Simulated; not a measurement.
# Sn on Ge (Germanium) (111), part 2 of 4

Aim: for Ge (Germanium), cut and relax a (111) slab, then compare the adsorption sites of Sn.

DFT PBE+D3(BJ), scalar-relativistic, plane waves, PAW. Earlier steps stand in the parts before.

### Step 4. Sn at the top (Ge) site

File input.yaml:

```yaml
crystal:
  lattice:
    - [6.9803003286, 0.0, 0.0]
    - [-3.4901501643, 6.0451174106, 0.0]
    - [0.0, 0.0, 27.9837265456]
  atoms:
    - { symbol: H, position: [0.6666666667, 0.3333333333, 0.3037479653] }
    - { symbol: H, position: [0.0, 0.0, 0.3037479653] }
    - { symbol: H, position: [0.3333333333, 0.6666666667, 0.3037479653] }
    - { symbol: Ge, position: [0.6666666667, 0.3333333333, 0.3602093518] }
    - { symbol: Ge, position: [0.0, 0.0, 0.3602093518] }
    - { symbol: Ge, position: [0.3333333333, 0.6666666667, 0.3602093518] }
    - { symbol: Ge, position: [0.0, 0.3333333333, 0.3896063044] }
    - { symbol: Ge, position: [0.3333333333, 0.0, 0.3896063044] }
    - { symbol: Ge, position: [0.6666666667, 0.6666666667, 0.3896063044] }
    - { symbol: Ge, position: [0.0, 0.3333333333, 0.4776728583] }
    - { symbol: Ge, position: [0.3333333333, 0.0, 0.4776728583] }
    - { symbol: Ge, position: [0.6666666667, 0.6666666667, 0.4776728583] }
    - { symbol: Ge, position: [0.3333333333, 0.3333333333, 0.5068570558] }
    - { symbol: Ge, position: [0.6666666667, 0.0, 0.5068570558] }
    - { symbol: Ge, position: [0.0, 0.6666666667, 0.5068570558] }
    - { symbol: Ge, position: [0.3333333333, 0.3333333333, 0.5959399554] }
    - { symbol: Ge, position: [0.6666666667, 0.0, 0.5959399554] }
    - { symbol: Ge, position: [0.0, 0.6666666667, 0.5959399554] }
    - { symbol: Ge, position: [0.6666666667, 0.3333333333, 0.6235800712] }
    - { symbol: Ge, position: [0.0, 0.0, 0.6235800712] }
    - { symbol: Ge, position: [0.3333333333, 0.6666666667, 0.6235800712] }
    - { symbol: Sn, position: [0.3333333333, 0.6666666667, 0.7164912136] }
basis:
  ecutwfc: 420
kpoints:
  mp_grid: { grid: [6, 6, 1] }
hamiltonian:
  xc: pbe
  dispersion: d3bj
scf:
  occupations: { method: gaussian, width: 0.1 }
output:
  forces: true
  eigenvalues: true
  write_density: true
  write_potential: true
  elf: true
  volumetric_format: npy
relax:
  adjacent_minimum: "off"
  f_tol: 0.03
  max_steps: 70
  constraints: [{ sites: [0, 1, 2, 3, 4, 5, 6, 7, 8] }]
efield:
  axis: 3
  dipole_correction: true
```

Launch:

```bash
> dft run input.yaml --threads 4 --pin off --max-ram 10240MiB --backend cpu --events-out ev --progress --plain --runs-dir out
```

The log of the run:

```text
Warning: RAYON_NUM_THREADS=4 ignored (pool sized by the plan → 4); use --threads N
Engine: dft, aarch64-unknown-linux-gnu
Pseudopotentials: kind: paw
Pseudopotential: H, paw, valence charge 1, recommended cutoff 420 eV (normal), H.paw
Pseudopotential: Ge, paw, valence charge 14, recommended cutoff 420 eV (normal), Ge.paw
Pseudopotential: Sn, paw, valence charge 14, recommended cutoff 420 eV (normal), Sn.paw
Functional definition: PBE
  parameter kappa = 0.804
  parameter beta = 0.06672455060314922
  exchange = pbe_x(kappa = kappa, mu = beta*pi^2/3)
  correlation = pbe_c(beta = beta)
Crystal: 22 atoms, lattice volume = 1180.822 Å³
Basis set: ecut = 420 eV, 23079 PW (Γ), exchange–correlation on 96×96×384 points (8 copies of the dense FFT grid, shifted against one another)
Bands: 162, of which v1, the nominal top of the filled ones, is band 135 counted from 1 (134 counted from 0)
Symmetry: 6 space group operations
Space group: P31m (ITA 157), of the structure as read, at distance tolerance 1.1e-4 Å
k-points: 7 of 36 (time reversal used)
Non-local potential: H, projectors of the file, l = 0: 2, l = 1: 1
Non-local potential: Ge, projectors of the file, l = 0: 2, l = 1: 2, l = 2: 3, l = 3: 1
Non-local potential: Sn, projectors of the file, l = 0: 2, l = 1: 2, l = 2: 2, l = 3: 2
PAW form: soft (Blöchl's): semilocal exchange-correlation on the pseudo side does not see the compensation charge
PAW one-centre angular grid: H, 110 points (default); XC on 64 Gauss nodes
PAW one-centre angular grid: Ge, 590 points (default); XC on 64 Gauss nodes
PAW one-centre angular grid: Sn, 590 points (default); XC on 64 Gauss nodes
Initial density: superposition of atomic densities (neutral atoms: chi_scale 0, normalization atom), corrected by the library's trained network
Initial wavefunctions: pseudopotential atomic-orbital guess
Functional: x = pbe(κ = 0.804, μ = 0.2195149727645171), c = pbe(β = 0.06672455060314922)
SCF iter   1: F=—  HF=-83381.532804 eV  |F-HF|=—  |Δ(HF+E_count)|=         —  Δρ=2.07e-3  dr2=2.17e-1  ethr=1.77e-3  p=0.140 e·Å  D=2.14e-2 V/Å  ΔV_dip=-0.60 eV  dr2_dipole=2.80e-3  V_vac-E_F(+/−)=4.00/4.60 eV  ⟨swp⟩=6.0  Hψ=4186  notcnv=0  defer=32
efield: sawtooth ramp at fractional position 0.9601 (placed from the atoms, in the widest stretch of the axis that holds none; the zero of the levels goes with the place), width 0.1000; the density the first Hamiltonian is built on has a dipole p = 0.140 e·Å; the dipole correction subtracts the counter field D = 2.14e-2 V/Å, which shifts the + side's vacuum level by -0.60 eV against the − side's; the planar-averaged density in the ramp window peaks in size at 2.9e-5 e/Å³
preconditioner: auto → LDOS  [metal: Δε(μ)=0.032 eV  Ē_g=21.680 eV  σ=0.100 eV  W_gap=0.18  n_scr=216 (ndim 8)  ℏωp=17.7 eV  f_vac=0.572  D(μ)=9.95/eV (n_scr^D=40)  β→1.0]
SCF iter   2: F=—  HF=-83381.503191 eV  |F-HF|=—  |Δ(HF+E_count)|=   2.96e-2  Δρ=1.21e-3  dr2=4.17e-2  ethr=8.08e-5  p=0.120 e·Å  D=1.84e-2 V/Å  ΔV_dip=-0.52 eV  dr2_dipole=1.96e-4  V_vac-E_F(+/−)=4.03/4.54 eV  ⟨swp⟩=2.0  Hψ=1552  notcnv=0  defer=124
SCF iter   3: F=—  HF=-83381.497774 eV  |F-HF|=—  |Δ(HF+E_count)|=   5.42e-3  Δρ=6.10e-4  dr2=2.26e-2  ethr=1.55e-5  p=0.112 e·Å  D=1.72e-2 V/Å  ΔV_dip=-0.48 eV  dr2_dipole=6.04e-4  V_vac-E_F(+/−)=4.05/4.53 eV  ⟨swp⟩=2.7  Hψ=2079  notcnv=0  defer=124
SCF iter   4: F=—  HF=-83381.495158 eV  |F-HF|=—  |Δ(HF+E_count)|=   2.62e-3  Δρ=2.84e-4  dr2=7.13e-3  ethr=8.39e-6  p=0.112 e·Å  D=1.71e-2 V/Å  ΔV_dip=-0.48 eV  dr2_dipole=1.00e-3  V_vac-E_F(+/−)=4.06/4.54 eV  ⟨swp⟩=2.1  Hψ=1286  notcnv=0  defer=124
SCF iter   5: F=—  HF=-83381.494287 eV  |F-HF|=—  |Δ(HF+E_count)|=   8.71e-4  Δρ=1.72e-4  dr2=1.94e-3  ethr=2.65e-6  p=0.108 e·Å  D=1.66e-2 V/Å  ΔV_dip=-0.46 eV  dr2_dipole=3.26e-4  V_vac-E_F(+/−)=4.07/4.54 eV  ⟨swp⟩=2.1  Hψ=1360  notcnv=0  defer=81
SCF iter   6: F=—  HF=-83381.494053 eV  |F-HF|=—  |Δ(HF+E_count)|=   2.34e-4  Δρ=5.56e-5  dr2=2.49e-4  ethr=7.23e-7  p=0.104 e·Å  D=1.60e-2 V/Å  ΔV_dip=-0.45 eV  dr2_dipole=9.33e-5  V_vac-E_F(+/−)=4.09/4.53 eV  ⟨swp⟩=2.1  Hψ=1710  notcnv=0  defer=64
SCF iter   7: F=-83381.494018 eV  HF=-83381.494027 eV  |F-HF|=8.85e-6  |Δ(HF+E_count)|=   2.69e-5  Δρ=2.02e-5  dr2=1.25e-5  ethr=8.36e-9  p=0.103 e·Å  D=1.58e-2 V/Å  ΔV_dip=-0.44 eV  dr2_dipole=3.13e-6  V_vac-E_F(+/−)=4.09/4.53 eV  ⟨swp⟩=17.6  Hψ=10644  notcnv=0
SCF 1 converged in 7 iterations: F = -83381.494018 eV  dr2 = 1.25e-5
relax step   1: F+E_penalty+E_count = -83381.49401769 eV  Δ(F+E_penalty+E_count) = +0.000e0 eV  max|allowed force component| = 5.606e-1 eV/Å  Δτ_max = 0.0000 Å  (7 SCF iters, dr2 threshold 2.25e-5 eV, accepted)
[... 12 lines left out ...]
relax step   2: F+E_penalty+E_count = -83381.65809307 eV  Δ(F+E_penalty+E_count) = -1.641e-1 eV  max|allowed force component| = 2.457e-1 eV/Å  Δτ_max = 0.1768 Å  (6 SCF iters, dr2 threshold 1.96e-5 eV, accepted)
[... 14 lines left out ...]
relax step   3: F+E_penalty+E_count = -83381.74902893 eV  Δ(F+E_penalty+E_count) = -9.094e-2 eV  max|allowed force component| = 1.496e-1 eV/Å  Δτ_max = 0.1954 Å  (9 SCF iters, dr2 threshold 3.77e-6 eV, accepted)
[... 10 lines left out ...]
relax step   4: F+E_penalty+E_count = -83381.75557463 eV  Δ(F+E_penalty+E_count) = -6.546e-3 eV  max|allowed force component| = 6.322e-2 eV/Å  Δτ_max = 0.0881 Å  (6 SCF iters, dr2 threshold 4.30e-6 eV, accepted)
[... 10 lines left out ...]
relax step   5: F+E_penalty+E_count = -83381.75948846 eV  Δ(F+E_penalty+E_count) = -3.914e-3 eV  max|allowed force component| = 3.146e-2 eV/Å  Δτ_max = 0.0439 Å  (7 SCF iters, accepted)
[... 9 lines left out ...]
relax step   6: F+E_penalty+E_count = -83381.76051177 eV  Δ(F+E_penalty+E_count) = -1.023e-3 eV  max|allowed force component| = 1.496e-2 eV/Å  Δτ_max = 0.0111 Å  (6 SCF iters, accepted)
WARN: The output density's exchange-correlation potential varies sharply where the density is thin. Do not read a vacuum level from v_tot or v_xc, or from such a field of the output density. On a cell that repeats whose density bears no net charge and no dipole along the vacuum's axis use v_es (v_loc + v_h of the components); under efield.dipole_correction with no amplitude use v_es + v_field, which holds any external_charges[].barrier, or the levels of the report's work_function block, which leave it out; under a non-zero efield.amplitude the vacuum is tilted and has no level; on a cell that repeats and bears such a dipole with no correction it is tilted too, and efield.dipole_correction with no amplitude gives each side of its ramp a level where efield: is served; in a cell that repeats whose density bears a net charge (total_charge, or a fill off its count) it is curved and has none; of a slab under crystal.periodic whose density bears no net charge use v_es, which has a level on each side, short of where the two are joined; of another it falls or rises all the way out and has none; of a slab beside external_charges read slab_vacuum_level instead, which it has where they leave it neutral. The grid or the basis barely resolves most such structure, and the values can differ between equally converged runs; as a rule a tighter scf.convergence.dr2_threshold does not remove it. Where the density itself ripples (under the LDA too) a higher basis.ecutwfc lessens it. The files hold the spikes' plane waves up to the density's cutoff. Files: v_tot_of_output_density and the like, and their columns of v_z.tsv (output.write_potential); v_xc_of_output_density and the like, and their columns of v_comp_z.tsv (output.write_potential_components). Measured: with its Gaussian average of σ = 0.25 Å subtracted twice, the exchange-correlation potential is over 0.1 eV at 648 of the grid points where the equally averaged density (valence and model cores) is under 1e-3 e/Å³, and 0.345 eV at the most among them, at an averaged density of 9.7e-4 e/Å³. The input density's (outcome.potential() and, of a run that writes arrays, v_tot and v_xc) is over 0.1 eV, so measured, at 648 points of its own thin density, 0.345 eV at the most. See output.write_potential in the manual, Limitations
SCF converged after 6 iterations
Free energy (F): -83381.760512 eV
Harris-Foulkes:  -83381.760512 eV  (|F-HF|=1.27e-8)
Internal energy: -83381.731889 eV  (E = F + TS)
E sigma→0 (E₀):  -83381.746200 eV
Entropy (-TS):   -0.028623 eV (-1.301 meV/atom)
Fermi energy:    0.247662 eV
Dipole field:    D = 0.013855 V/Å  (p = 0.090414 e·Å, saw-weighted, corrected)
Work function:   Φ+ = 4.3014 eV   Φ− = 4.6891 eV
Levels:          The Fermi level and band energies are counted from a zero that moves with the ramp; work functions are not
--- Per-component energies (eV) ---
  E_band       = -4877.902332
  E_kinetic    = 2216.462855
  E_local      = -326706.313669  (includes V_loc(G=0)·N_el)
  E_nonlocal   = 7496.494967
  E_hartree    = 159683.493367
  E_xc         = -1761.137015
  E_vxc        = -1281.207017  (∫ρ·V_xc dr)
  E_paw        = -40484.788880  (= ΣΔE_a)
  E_vpaw       = -5971.129190  (= ΣTr[D̂ρ^β])
  E_aug_tail   = 0.001588  (compensation charges beyond the density's cutoff)
  E_efield     = 0.000626  (sawtooth field / dipole correction)
  E_vefield    = 0.788868  (∫n·V_field dr)
  E_ewald      = 116178.701812
  E_disp       = -4.647541  (pairwise vdW)
  E_smearing   = -0.028623  (= −TS)
  E_closure    = -0.000000  (closes the sum)
  Σ components = -83381.760512   (vs F -83381.760512, Δ=0.00e0)
--- Forces (eV/Å), atoms counted from 1 ---
  atom   1  H     -0.00000000     0.00000000     0.30302395
  atom   2  H     -0.00000000    -0.00000000     0.30302395
  atom   3  H     -0.00000000    -0.00000000     0.29571936
  atom   4  Ge     0.00000000     0.00000000    -0.17470634
  atom   5  Ge     0.00000000     0.00000000    -0.17470634
  atom   6  Ge     0.00000000     0.00000000    -0.22313336
  atom   7  Ge     0.01923188     0.03331060    -0.10787955
  atom   8  Ge     0.01923188    -0.03331060    -0.10787955
  atom   9  Ge    -0.03846376    -0.00000000    -0.10787955
  atom  10  Ge    -0.00129182    -0.00223750    -0.00422905
  atom  11  Ge    -0.00129182     0.00223750    -0.00422905
  atom  12  Ge     0.00258364    -0.00000000    -0.00422905
  atom  13  Ge    -0.00283160     0.00490448     0.00091067
  atom  14  Ge    -0.00283160    -0.00490448     0.00091067
  atom  15  Ge     0.00566321     0.00000000     0.00091067
  atom  16  Ge    -0.00289102     0.00500739    -0.00910994
  atom  17  Ge    -0.00289102    -0.00500739    -0.00910994
  atom  18  Ge     0.00578203    -0.00000000    -0.00910994
  atom  19  Ge    -0.00000000    -0.00000000     0.01495539
  atom  20  Ge    -0.00000000     0.00000000     0.01495539
  atom  21  Ge    -0.00000000     0.00000000    -0.00349588
  atom  22  Sn    -0.00000000     0.00000000     0.00527244
  max |Σ_I F_I| component: 1.51e-5 eV/Å
--- Band table (eV; the first three rows and the last of 7) ---
  k-point 0: bands = ["-24.1299", "-24.1299", "-24.1172", "-24.1127", "-24.1119", "-24.1119", "-24.0966", "-24.0966", "-24.0808", "-24.0808", "-24.0753", "-24.0604", "-24.0604", "-24.0511", "-24.0486", "-24.0254", "-24.0254", "-24.0079", "-24.0079", "-24.0016", "-24.0016", "-23.9979", "-23.9659", "-23.9659", "-23.9651", "-23.9634", "-23.9556", "-23.9516", "-23.9516", "-23.9493", "-23.9493", "-23.9354", "-23.9354", "-23.9303", "-23.9303", "-23.9266", "-23.9265", "-23.9210", "-23.9210", "-23.8991", "-23.8991", "-23.8986", "-23.8986", "-23.8775", "-23.8775", "-23.8674", "-23.8674", "-23.8567", "-23.8567", "-23.8555", "-23.8529", "-23.8515", "-23.8462", "-23.8321", "-23.8321", "-23.8273", "-23.8273", "-23.8150", "-23.8150", "-23.8053", "-23.8053", "-23.7993", "-23.7975", "-23.7921", "-23.7900", "-23.7900", "-23.7872", "-23.7872", "-23.7765", "-23.7765", "-23.7763", "-23.7710", "-23.7425", "-23.7377", "-23.7377", "-23.6591", "-23.6557", "-23.6557", "-23.6373", "-23.6373", "-23.5236", "-23.5236", "-23.5104", "-23.5104", "-23.4913", "-23.4906", "-23.4906", "-23.4831", "-23.4757", "-23.4757", "-21.8662", "-21.8662", "-21.6178", "-21.6178", "-21.5603", "-11.6075", "-10.9054", "-10.1346", "-8.9908", "-8.9908", "-8.7838", "-8.7838", "-8.3988", "-8.3920", "-8.0301", "-7.2501", "-7.0205", "-7.0205", "-6.8339", "-6.8339", "-6.6113", "-5.9459", "-4.5237", "-3.6464", "-3.6266", "-3.3733", "-3.3733", "-3.0261", "-3.0261", "-2.8418", "-2.8375", "-2.4162", "-1.8993", "-1.8993", "-1.7845", "-1.7845", "-0.7425", "-0.4029", "-0.4029", "-0.1186", "0.0728", "0.1685", "0.1685", "0.6406", "0.6406", "0.7915", "0.7915", "1.0725", "1.4669", "1.7026", "2.5126", "2.5126", "3.1330", "3.1710", "3.1710", "3.3675", "3.6803", "3.6803", "3.7134", "3.9856", "4.2901", "4.2901", "4.4393", "4.4393", "4.5160", "4.5482", "4.5482", "4.8627", "5.1998", "5.3583", "5.3583", "5.3971"]
[... 3 lines left out ...]
--- Relaxed structure (6 steps of the walk, 6 accepted, 0 SCFs on fresh bases) ---
  F+E_penalty+E_count = -83381.76051177 eV   max|allowed force component| = 1.496e-2 eV/Å
  atoms:
    - { symbol: H, position: [0.6666666666666665, 0.3333333333333332, 0.3037479652999999] }
    - { symbol: H, position: [-5.2987917084309035e-17, -6.686570489232544e-17, 0.3037479652999999] }
    - { symbol: H, position: [0.33333333333333326, 0.6666666666666665, 0.3037479652999999] }
    - { symbol: Ge, position: [0.6666666666666665, 0.3333333333333332, 0.36020935179999997] }
    - { symbol: Ge, position: [-5.2987917084309035e-17, -6.686570489232544e-17, 0.36020935179999997] }
    - { symbol: Ge, position: [0.33333333333333326, 0.6666666666666665, 0.36020935179999997] }
    - { symbol: Ge, position: [-1.6666695801248466e-11, 0.33333333331666654, 0.3896063043999999] }
    - { symbol: Ge, position: [0.3333333333333332, 1.6666610431826492e-11, 0.3896063043999999] }
    - { symbol: Ge, position: [0.6666666666833332, 0.6666666666666665, 0.3896063043999999] }
    - { symbol: Ge, position: [0.0017584210057456362, 0.33509175433907884, 0.4774570233110802] }
    - { symbol: Ge, position: [0.33333333333333326, -0.0017584210057456722, 0.4774570233110802] }
    - { symbol: Ge, position: [0.6649082456609208, 0.6666666666666665, 0.4774570233110802] }
    - { symbol: Ge, position: [0.3333333333333332, 0.33027872421214477, 0.5080003608937855] }
    - { symbol: Ge, position: [0.669721275787855, 0.0030546091211884393, 0.5080003608937855] }
    - { symbol: Ge, position: [-0.0030546091211884896, 0.6666666666666664, 0.5080003608937855] }
    - { symbol: Ge, position: [0.33333333333333326, 0.31221954430906157, 0.5962408460937205] }
    - { symbol: Ge, position: [0.6877804556909383, 0.02111378902427166, 0.5962408460937205] }
    - { symbol: Ge, position: [-0.021113789024271745, 0.6666666666666664, 0.5962408460937205] }
    - { symbol: Ge, position: [0.6666666666666665, 0.3333333333333332, 0.6377203029060415] }
    - { symbol: Ge, position: [-5.2987917084309035e-17, -6.686570489232544e-17, 0.6377203029060415] }
    - { symbol: Ge, position: [0.33333333333333326, 0.6666666666666665, 0.6145958240530776] }
    - { symbol: Sn, position: [0.33333333333333326, 0.6666666666666665, 0.7068168484909236] }
```

Wall time 9.6 min (4 threads of Arm Neoverse N1, shared host); peak memory 3.9 GiB.

Step by step:

| step | E - E(step 1) (eV/cell) | largest force component (eV/Å) |
| --- | --- | --- |
| 1 | 0.0000 | 0.5606 |
| 2 | -0.1641 | 0.2457 |
| 3 | -0.2550 | 0.1496 |
| 4 | -0.2616 | 0.0632 |
| 5 | -0.2655 | 0.0315 |
| 6 | -0.2665 | 0.0150 |

Step 1 is the start.

Read from this run: work function 4.30 eV (top face), 4.69 eV (bottom face); dipole along +c 0.090 e·Å per cell.

Plane-averaged electrostatic potential energy of an electron across the slab, counted from the Fermi level:

(z (Å), V (eV)): (2.62, 4.69), (3.21, 4.69), (3.50, 4.69), (4.08, 4.69), (4.37, 4.69), (4.96, 4.69), (5.54, 4.69), (5.83, 4.69), (6.41, 4.68), (7.00, 4.66), (7.29, 4.61), (7.87, 4.26), (8.16, 3.60), (8.74, 2.63), (9.33, 0.04), (9.62, -3.18), (10.20, -8.22), (10.49, -9.09), (11.08, -5.82), (11.66, -0.03), (11.95, 2.03), (12.53, 0.66), (12.83, -2.34), (13.41, -7.42), (13.99, -8.46), (14.28, -6.50), (14.87, -0.99), (15.45, 2.59), (15.74, 1.81), (16.32, -3.95), (16.62, -6.44), (17.20, -7.40), (17.78, -4.38), (18.07, -2.42), (18.66, 1.35), (18.95, 1.78), (19.53, 2.10), (20.11, 2.06), (20.40, 2.04), (20.99, 3.59), (21.28, 3.95), (21.86, 4.21), (22.45, 4.28), (22.74, 4.29), (23.32, 4.30), (23.90, 4.30), (24.19, 4.30), (24.78, 4.30), (25.07, 4.30), (25.65, 4.30)

Density in a lattice plane of the grid's cell (edges 6.98 and 27.98 Å, at 0.667 of the third edge), which holds H and Ge and Sn.

Values in e/Å³, 12 rows by 6 columns:
```
 0.00  0.00  0.00  0.00  0.00  0.00
 0.00  0.00  0.00  0.00  0.00  0.00
-0.01  0.07  0.30  0.07  0.01  0.00
 0.02  0.12  0.54  0.11  0.02  0.03
11.50  0.27  0.54  0.12  0.02  0.26
28.58  0.22  0.01  0.18  1.60  0.46
 0.01  0.04  0.05  0.16  1.01  0.12
 0.01  0.11  1.12  0.14  0.05  0.04
 0.00  0.00 -0.01  0.00 -0.02  0.00
 0.00  0.00  0.00  0.00  0.00  0.00
 0.00  0.00  0.00  0.00  0.00  0.00
 0.00  0.00  0.00  0.00  0.00  0.00
```
Columns run along the first of these edges and rows up along the second, over one cell in 6 and 12 even steps from the bottom left corner. Atoms in the plane (fractional): H at (0.33, 0.30), Ge at (0.33, 0.36), Ge at (0.67, 0.39), Ge at (0.66, 0.48), Ge at (1.00, 0.51), Ge at (0.98, 0.60), Ge at (0.33, 0.61), Sn at (0.33, 0.71).

ELF in the same plane.

Ten even steps from ' ' (0.00) to '@' (1.00):
```
            
            
            
  ==##==    
  ##**##    
  ::  --    
::==++==  ..
  **  ==  ==
##::..    --
  ==  ==::##
..    --==--
  ::--++  --
  --  ++--::
  **@@++    
  ..@@..    
            
            
            
            
            
```
Columns run along the first of these edges and rows up along the second, over one cell in 6 and 20 even steps from the bottom left corner. Atoms in the plane (fractional): H at (0.33, 0.30), Ge at (0.33, 0.36), Ge at (0.67, 0.39), Ge at (0.66, 0.48), Ge at (1.00, 0.51), Ge at (0.98, 0.60), Ge at (0.33, 0.61), Sn at (0.33, 0.71).

Both are smooth fields of the valence electrons: close to the nuclei they are not physical.

Maxima of ELF outside the ion cores: 1.00 at H; 0.92 outside the outer layer, 1.8 Å from Sn; 0.88 beside Ge, off the lines to its neighbours, 1.5 Å from Ge.

[end of part 2 of 4]
